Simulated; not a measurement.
# BPd3: one candidate structure, part 2 of 2

Where does BPd3 go from the start given, structure reported for this formula (Pnma, No. 62)?

DFT PBE, scalar-relativistic, plane waves, PAW. Earlier steps stand in the parts before.

## (4) Relaxing cell and atoms

The input, input.yaml:

```yaml
crystal:
  lattice:
    - [5.5062620477, 0.0, 0.0]
    - [0.0, 7.7102105477, 0.0]
    - [0.0, 0.0, 4.8880271408]
  atoms:
    - { symbol: B, position: [0.8876037358, 0.25, 0.434059265] }
    - { symbol: B, position: [0.6123962642, 0.75, 0.934059265] }
    - { symbol: B, position: [0.3876037358, 0.25, 0.065940735] }
    - { symbol: B, position: [0.1123962642, 0.75, 0.565940735] }
    - { symbol: Pd, position: [0.038242791, 0.25, 0.8419951419] }
    - { symbol: Pd, position: [0.461757209, 0.75, 0.3419951419] }
    - { symbol: Pd, position: [0.538242791, 0.25, 0.6580048581] }
    - { symbol: Pd, position: [0.961757209, 0.75, 0.1580048581] }
    - { symbol: Pd, position: [0.1788218105, 0.0721426174, 0.3243373792] }
    - { symbol: Pd, position: [0.3211781895, 0.9278573826, 0.8243373792] }
    - { symbol: Pd, position: [0.6788218105, 0.4278573826, 0.1756626208] }
    - { symbol: Pd, position: [0.8211781895, 0.5721426174, 0.6756626208] }
    - { symbol: Pd, position: [0.8211781895, 0.9278573826, 0.6756626208] }
    - { symbol: Pd, position: [0.6788218105, 0.0721426174, 0.1756626208] }
    - { symbol: Pd, position: [0.3211781895, 0.5721426174, 0.8243373792] }
    - { symbol: Pd, position: [0.1788218105, 0.4278573826, 0.3243373792] }
basis:
  ecutwfc: 420
kpoints:
  mp_grid: { grid: [8, 6, 8] }
hamiltonian:
  xc: pbe
scf:
  occupations: { method: gaussian, width: 0.1 }
output:
  forces: true
  stress: true
  eigenvalues: true
relax:
  adjacent_minimum: "off"
  f_tol: 0.01
  max_steps: 80
  cell: { stress_tol: 0.05 }
```

Run with:

```console
> dft run input.yaml --threads 4 --pin off --max-ram 10240MiB --backend cpu --events-out ev --progress --plain --runs-dir out
```

What it wrote:

```text
Warning: RAYON_NUM_THREADS=4 ignored (pool sized by the plan → 4); use --threads N
Engine: dft, aarch64-unknown-linux-gnu
Pseudopotentials: kind: paw
Pseudopotential: B, paw, valence charge 3, recommended cutoff 420 eV (normal), B.paw
Pseudopotential: Pd, paw, valence charge 18, recommended cutoff 420 eV (normal), Pd.paw
Functional definition: PBE
  parameter kappa = 0.804
  parameter beta = 0.06672455060314922
  exchange = pbe_x(kappa = kappa, mu = beta*pi^2/3)
  correlation = pbe_c(beta = beta)
Crystal: 16 atoms, lattice volume = 207.518 Å³
Basis set: ecut = 420 eV, 4055 PW (Γ), exchange–correlation on 80×108×72 points (8 copies of the dense FFT grid, shifted against one another)
Bands: 137, of which v1, the nominal top of the filled ones, is band 114 counted from 1 (113 counted from 0)
Symmetry: 8 space group operations
Space group: Pnma (ITA 62), of the structure as read, at distance tolerance 5.9e-5 Å
k-points: 100 of 384
Non-local potential: B, projectors of the file, l = 0: 2, l = 1: 2, l = 2: 1
Non-local potential: Pd, projectors of the file, l = 0: 2, l = 1: 2, l = 2: 2, l = 3: 1
PAW form: soft (Blöchl's): semilocal exchange-correlation on the pseudo side does not see the compensation charge
PAW one-centre angular grid: B, 110 points (default); XC on 64 Gauss nodes
PAW one-centre angular grid: Pd, 590 points (default); XC on 64 Gauss nodes
Initial density: superposition of atomic densities (neutral atoms: chi_scale 0, normalization atom), corrected by the library's trained network
Initial wavefunctions: pseudopotential atomic-orbital guess
Functional: x = pbe(κ = 0.804, μ = 0.2195149727645171), c = pbe(β = 0.06672455060314922)
SCF iter   1: F=—  HF=-84302.068473 eV  |F-HF|=—  |Δ(HF+E_count)|=         —  Δρ=4.22e-3  dr2=9.04e-3  ethr=1.77e-3  ⟨swp⟩=5.0  Hψ=47798  notcnv=0  defer=869
preconditioner: auto → Kerker (q_TF=auto, 2.771 Å⁻¹)  [metal: Δε(μ)=0.028 eV  Ē_g=8.185 eV  σ=0.100 eV  W_gap=0.16  n_scr=78 (ndim 8)  ℏωp=29.6 eV  f_vac=0.000  D(μ)=5.17/eV (n_scr^D=36)]
SCF iter   2: F=—  HF=-84302.071121 eV  |F-HF|=—  |Δ(HF+E_count)|=   2.65e-3  Δρ=2.29e-3  dr2=2.91e-3  ethr=3.96e-6  ⟨swp⟩=2.5  Hψ=25720  notcnv=0  defer=877
SCF iter   3: F=—  HF=-84302.072665 eV  |F-HF|=—  |Δ(HF+E_count)|=   1.54e-3  Δρ=2.45e-4  dr2=6.75e-5  ethr=1.28e-6  ⟨swp⟩=2.1  Hψ=18924  notcnv=0  defer=877
SCF iter   4: F=—  HF=-84302.072820 eV  |F-HF|=—  |Δ(HF+E_count)|=   1.55e-4  Δρ=5.17e-5  dr2=4.47e-6  ethr=2.96e-8  ⟨swp⟩=2.1  Hψ=18081  notcnv=0  defer=877
SCF iter   5: F=—  HF=-84302.072820 eV  |F-HF|=—  |Δ(HF+E_count)|=   3.78e-7  Δρ=1.44e-5  dr2=3.10e-7  ethr=1.96e-9  ⟨swp⟩=2.1  Hψ=18522  notcnv=0  defer=877
SCF iter   6: F=-84302.072820 eV  HF=-84302.072820 eV  |F-HF|=2.73e-8  |Δ(HF+E_count)|=   1.24e-8  Δρ=4.55e-6  dr2=4.21e-8  ethr=4.39e-11  ⟨swp⟩=8.6  Hψ=50742  notcnv=0
SCF 1 converged in 6 iterations: F = -84302.072820 eV  dr2 = 4.21e-8
relax step   1: F+E_penalty+E_count = -84302.07281993 eV  Δ(F+E_penalty+E_count) = +0.000e0 eV  max|allowed force component| = 4.657e-2 eV/Å  Δτ_max = 0.0000 Å  P = -0.001 GPa  Ω = 207.518 Å³  (6 SCF iters, dr2 threshold 1.00e-7 eV, accepted)
[... 15 lines left out ...]
relax step   2: F+E_penalty+E_count = -84302.07451535 eV  Δ(F+E_penalty+E_count) = -1.695e-3 eV  max|allowed force component| = 1.001e-2 eV/Å  Δτ_max = 0.0137 Å  P = -0.025 GPa  Ω = 207.582 Å³  energy of the carried Pulay correction = -4.334e-5 eV  (6 SCF iters, dr2 threshold 2.70e-7 eV, accepted)
[... 11 lines left out ...]
relax step   3: F+E_penalty+E_count = -84302.07467807 eV  Δ(F+E_penalty+E_count) = -1.627e-4 eV  max|allowed force component| = 3.362e-3 eV/Å  Δτ_max = 0.0026 Å  P = -0.011 GPa  Ω = 207.581 Å³  energy of the carried Pulay correction = -4.248e-5 eV  (6 SCF iters, dr2 threshold 4.21e-8 eV, accepted)
[... 15 lines left out ...]
relax step   4: F+E_penalty+E_count = -84302.07472826 eV  Δ(F+E_penalty+E_count) = -5.019e-5 eV  max|allowed force component| = 3.354e-3 eV/Å  Δτ_max = 0.0000 Å  P = -0.011 GPa  Ω = 207.581 Å³  stress off target by 2.31e-2 GPa  SCF on the basis re-selected at this cell (its energy is not comparable with the rows above)  (8 SCF iters)
basis re-selected at this cell: Δ(F+E_penalty+E_count) = -5.019e-5 eV, ΔP = +0.000 GPa vs the last step (what re-selecting the basis moved, of the pressure what is left beyond the Pulay correction that the steps carried, after the strain that the cell walked since its last selection, with what the two solves' SCF thresholds leave and, on support functions, any second-order correction that the steps lacked; it is no measure of the basis error at this ecutwfc). This SCF's stress stands 2.31e-2 GPa from its target on what of the cell is left free (relax.cell.stress_tol is 5.00e-2 GPa) and its largest allowed force component is 3.35e-3 eV/Å (relax.f_tol is 1.00e-2 eV/Å): within both
SCF converged after 8 iterations
Free energy (F): -84302.074728 eV
Harris-Foulkes:  -84302.074728 eV  (|F-HF|=0.00e0)
Internal energy: -84302.048520 eV  (E = F + TS)
E sigma→0 (E₀):  -84302.061624 eV
Entropy (-TS):   -0.026208 eV (-1.638 meV/atom)
Fermi energy:    18.541642 eV
--- Per-component energies (eV) ---
  E_band       = -1858.362886
  E_kinetic    = 6343.990822
  E_local      = -22697.219085  (includes V_loc(G=0)·N_el)
  E_nonlocal   = 2650.904775
  E_hartree    = 9249.835208
  E_xc         = -2152.871343
  E_vxc        = -2692.965854  (∫ρ·V_xc dr)
  E_paw        = -45316.437001  (= ΣΔE_a)
  E_vpaw       = -3962.746172  (= ΣTr[D̂ρ^β])
  E_aug_tail   = 0.002209  (compensation charges beyond the density's cutoff)
  E_ewald      = -32380.254106
  E_smearing   = -0.026208  (= −TS)
  E_closure    = 0.000000  (closes the sum)
  Σ components = -84302.074728   (vs F -84302.074728, Δ=0.00e0)
--- Forces (eV/Å), atoms counted from 1 ---
  atom   1  B      0.00247984     0.00000000     0.00229295
  atom   2  B     -0.00247984    -0.00000000     0.00229295
  atom   3  B      0.00247984     0.00000000    -0.00229295
  atom   4  B     -0.00247984    -0.00000000    -0.00229295
  atom   5  Pd    -0.00247875     0.00000000    -0.00335373
  atom   6  Pd     0.00247875     0.00000000    -0.00335373
  atom   7  Pd    -0.00247875     0.00000000     0.00335373
  atom   8  Pd     0.00247875     0.00000000     0.00335373
  atom   9  Pd     0.00022153     0.00096836    -0.00179102
  atom  10  Pd    -0.00022153    -0.00096836    -0.00179102
  atom  11  Pd     0.00022153    -0.00096836     0.00179102
  atom  12  Pd    -0.00022153     0.00096836     0.00179102
  atom  13  Pd    -0.00022153    -0.00096836     0.00179102
  atom  14  Pd     0.00022153     0.00096836     0.00179102
  atom  15  Pd    -0.00022153     0.00096836    -0.00179102
  atom  16  Pd     0.00022153    -0.00096836    -0.00179102
  max |Σ_I F_I| component: 1.08e-17 eV/Å
--- Stress (GPa, compression-positive) ---
       -0.004120      -0.000000       0.000000
       -0.000000      -0.006433       0.000000
        0.000000       0.000000      -0.023132
  P = ⅓ Tr σ = -0.0112 GPa (-0.112 kbar)
--- Band table (eV; the first three rows and the last of 100) ---
  k-point 0: bands = ["-65.9815", "-65.9696", "-65.9627", "-65.9596", "-65.9541", "-65.9524", "-65.9492", "-65.9438", "-65.8294", "-65.8279", "-65.8203", "-65.8202", "-31.9411", "-31.9045", "-31.8640", "-31.8499", "-31.8469", "-31.8432", "-31.8172", "-31.8092", "-31.7896", "-31.7834", "-31.7793", "-31.7662", "-31.7637", "-31.7530", "-31.7318", "-31.7295", "-31.7128", "-31.7078", "-31.7049", "-31.6957", "-31.6409", "-31.5878", "-31.5600", "-31.5463", "-31.5433", "-31.4890", "-31.4703", "-31.4646", "-31.4631", "-31.4430", "-31.4368", "-31.4347", "-31.4167", "-31.4162", "-31.4006", "-31.3963", "8.5104", "9.7241", "10.4000", "10.7242", "12.2085", "12.4844", "12.5576", "12.9341", "13.0490", "13.3330", "13.5266", "13.5923", "13.6434", "13.6873", "14.0283", "14.1299", "14.1568", "14.1641", "14.3455", "14.4515", "14.5009", "14.5876", "14.5957", "14.7155", "14.7364", "14.7636", "14.9480", "15.0593", "15.1296", "15.1981", "15.2226", "15.2750", "15.3209", "15.3699", "15.5066", "15.6251", "15.6511", "15.6512", "15.6650", "15.7028", "15.7610", "15.8757", "15.9580", "16.1775", "16.2475", "16.3222", "16.4438", "16.4470", "16.5249", "16.5339", "16.6138", "16.8215", "16.8831", "17.1259", "17.2226", "17.3056", "17.4049", "17.5599", "17.6783", "17.6801", "17.8177", "17.8406", "17.9568", "17.9973", "18.3226", "18.3993", "18.6440", "19.7097", "19.8070", "19.8284", "20.6176", "21.0804", "21.3549", "21.8683", "22.6363", "22.6406", "22.7975", "23.2197", "23.4404", "23.5267", "24.0398", "24.6519", "24.9312", "25.6067", "26.6379", "27.0025", "27.3052", "27.6005", "27.6710"]
[... 3 lines left out ...]
--- Relaxed structure (3 steps of the walk, 3 accepted, 1 SCFs on fresh bases) ---
  F+E_penalty+E_count = -84302.07472826 eV   max|allowed force component| = 3.354e-3 eV/Å   (the final SCF, on the basis selected at the relaxed cell)
  cell:  # Å, volume = 207.5810 Å³
    - [5.516655932585362, 3.1793876154381806e-33, -6.117555400868973e-19]
    - [3.9503451337368596e-33, 7.697128226001225, -2.508155640467847e-34]
    - [-5.430685386156971e-19, -1.5900905387875113e-34, 4.888583318911336]
  atoms:
    - { symbol: B, position: [0.8881706690631581, 0.25, 0.4340122827354072] }
    - { symbol: B, position: [0.6118293309368417, 0.75, 0.934012282735407] }
    - { symbol: B, position: [0.3881706690631584, 0.25, 0.06598771726459272] }
    - { symbol: B, position: [0.11182933093684158, 0.75, 0.5659877172645926] }
    - { symbol: Pd, position: [0.040025305066666045, 0.25, 0.8407516128662158] }
    - { symbol: Pd, position: [0.4599746949333338, 0.75, 0.3407516128662159] }
    - { symbol: Pd, position: [0.5400253050666661, 0.25, 0.659248387133784] }
    - { symbol: Pd, position: [0.9599746949333339, 0.75, 0.15924838713378406] }
    - { symbol: Pd, position: [0.17916513251722035, 0.07217656723309385, 0.32434768708065914] }
    - { symbol: Pd, position: [0.3208348674827797, 0.9278234327669062, 0.824347687080659] }
    - { symbol: Pd, position: [0.6791651325172204, 0.4278234327669062, 0.17565231291934078] }
    - { symbol: Pd, position: [0.8208348674827796, 0.5721765672330938, 0.6756523129193406] }
    - { symbol: Pd, position: [0.8208348674827796, 0.9278234327669062, 0.6756523129193406] }
    - { symbol: Pd, position: [0.6791651325172204, 0.07217656723309385, 0.17565231291934078] }
    - { symbol: Pd, position: [0.3208348674827797, 0.5721765672330938, 0.824347687080659] }
    - { symbol: Pd, position: [0.17916513251722035, 0.4278234327669062, 0.32434768708065914] }
```

It took 4 min on 4 threads of Arm Neoverse V1, shared host; peak memory 2 GiB.

The steps of the relaxation:

```csv
step,E - E(step 1) (eV/cell),largest force component (eV/Å),pressure (GPa),volume (Å³)
1,0.0000,0.0466,0.00,207.52
2,-0.0017,0.0100,-0.03,207.58
3,-0.0019,0.0034,-0.01,207.58
4,-0.0019,0.0034,-0.01,207.58
```

Step 1 is the start. Step 4 repeats the geometry before it on a plane-wave basis chosen anew for that cell, so its energy need not be comparable with the rows above.

|  | before | after | change |
| --- | --- | --- | --- |
| a (Å) | 5.506 | 5.517 | +0.2 % |
| b (Å) | 7.710 | 7.697 | -0.2 % |
| c (Å) | 4.888 | 4.889 | 0.0 % |
| volume (Å³/atom) | 12.97 | 12.97 | 0.0 % |
| shortest distance (Å) | 2.160 | 2.158 | -0.1 % |
| space group (0.01 Å) | Pnma | Pnma | same |

Forces and stress were held to the start's 8 operations: a distortion of lower symmetry was not tested.

## (5) Changing settings: xc_grid 4, mp_grid.shift [0.5, 0.5, 0.5]

The input, input.yaml:

```yaml
crystal:
  lattice:
    - [5.5166559326, 0.0, 0.0]
    - [0.0, 7.697128226, 0.0]
    - [0.0, 0.0, 4.8885833189]
  atoms:
    - { symbol: B, position: [0.8881706691, 0.25, 0.4340122827] }
    - { symbol: B, position: [0.6118293309, 0.75, 0.9340122827] }
    - { symbol: B, position: [0.3881706691, 0.25, 0.0659877173] }
    - { symbol: B, position: [0.1118293309, 0.75, 0.5659877173] }
    - { symbol: Pd, position: [0.0400253051, 0.25, 0.8407516129] }
    - { symbol: Pd, position: [0.4599746949, 0.75, 0.3407516129] }
    - { symbol: Pd, position: [0.5400253051, 0.25, 0.6592483871] }
    - { symbol: Pd, position: [0.9599746949, 0.75, 0.1592483871] }
    - { symbol: Pd, position: [0.1791651325, 0.0721765672, 0.3243476871] }
    - { symbol: Pd, position: [0.3208348675, 0.9278234328, 0.8243476871] }
    - { symbol: Pd, position: [0.6791651325, 0.4278234328, 0.1756523129] }
    - { symbol: Pd, position: [0.8208348675, 0.5721765672, 0.6756523129] }
    - { symbol: Pd, position: [0.8208348675, 0.9278234328, 0.6756523129] }
    - { symbol: Pd, position: [0.6791651325, 0.0721765672, 0.1756523129] }
    - { symbol: Pd, position: [0.3208348675, 0.5721765672, 0.8243476871] }
    - { symbol: Pd, position: [0.1791651325, 0.4278234328, 0.3243476871] }
basis:
  ecutwfc: 420
  xc_grid: 4
kpoints:
  mp_grid: { grid: [8, 6, 8], shift: [0.5, 0.5, 0.5] }
hamiltonian:
  xc: pbe
scf:
  occupations: { method: gaussian, width: 0.1 }
output:
  forces: true
  eigenvalues: true
  stress: true
```

Run with:

```console
> dft run input.yaml --threads 4 --pin off --max-ram 10240MiB --backend cpu --events-out ev --progress --plain --runs-dir out
```

What it wrote (excerpt; [...] marks lines left out):

```text
Warning: RAYON_NUM_THREADS=4 ignored (pool sized by the plan → 4); use --threads N
[...]
Pseudopotentials: kind: paw
Pseudopotential: B, paw, valence charge 3, recommended cutoff 420 eV (normal), B.paw
Pseudopotential: Pd, paw, valence charge 18, recommended cutoff 420 eV (normal), Pd.paw
Functional definition: PBE
[...]
Crystal: 16 atoms, lattice volume = 207.581 Å³
Basis set: ecut = 420 eV, 4063 PW (Γ), exchange–correlation on 160×216×144 points (64 copies of the dense FFT grid, shifted against one another)
Bands: 137, of which v1, the nominal top of the filled ones, is band 114 counted from 1 (113 counted from 0)
Symmetry: 8 space group operations
Space group: Pnma (ITA 62), of the structure as read, at distance tolerance 5.9e-5 Å
k-points: 48 of 384
[...]
SCF converged after 6 iterations
Free energy (F): -84302.072421 eV
[...]
E sigma→0 (E₀):  -84302.058218 eV
Entropy (-TS):   -0.028406 eV (-1.775 meV/atom)
Fermi energy:    18.558212 eV
[...]
--- Forces (eV/Å), atoms counted from 1 ---
  atom   1  B      0.00679618    -0.00000000    -0.00463319
  atom   2  B     -0.00679618     0.00000000    -0.00463319
  atom   3  B      0.00679618    -0.00000000     0.00463319
  atom   4  B     -0.00679618     0.00000000     0.00463319
  atom   5  Pd    -0.00620571     0.00000000    -0.00444138
  atom   6  Pd     0.00620571    -0.00000000    -0.00444138
  atom   7  Pd    -0.00620571     0.00000000     0.00444138
  atom   8  Pd     0.00620571    -0.00000000     0.00444138
[...]
--- Stress (GPa, compression-positive) ---
        0.047157       0.000000       0.000000
        0.000000      -0.085442       0.000000
        0.000000       0.000000       0.105710
  P = ⅓ Tr σ = 0.0225 GPa (0.225 kbar)
--- Band table (eV; the first three rows and the last of 48) ---
[...]
```

Run time: 23 s. Hardware: 4 threads of Arm Neoverse V1, shared host; peak memory 1.5 GiB.

```
    run     ending  energy change  pressure (GPa)  gap (eV)  force (eV/Å)  cycles   time
 step 4  converged              0             0.0      0.00          0.00       -  4 min
variant  converged  +0.1 meV/atom             0.0      0.00          0.02       6   23 s
```

Changing the numerical grids and k-point mesh hardly moves the energy: +0.1 meV/atom.

## (6) Results

What follows sums up all 2 parts. Changes of volume or cell count from the first structure of part 1.

Formation energies count from the elements, computed with the same settings in runs not shown here.

```
                          quantity                                                                      value
                              cell  a = 5.517 Å, b = 7.697 Å, c = 4.889 Å, α = 90.00°, β = 90.00°, γ = 90.00°
                       space group                                                              Pnma (No. 62)
                            volume                                                              12.97 Å³/atom
                   gap on the mesh                                                               none (metal)
formation energy from the elements                                                             -0.262 eV/atom
```

In words: The space group stayed Pnma, and from the first guess the volume went from 12.49 to 12.97 Å³/atom. With -0.26 eV/atom it lies under the elements, which doesn't yet make it stable against other compounds of them.
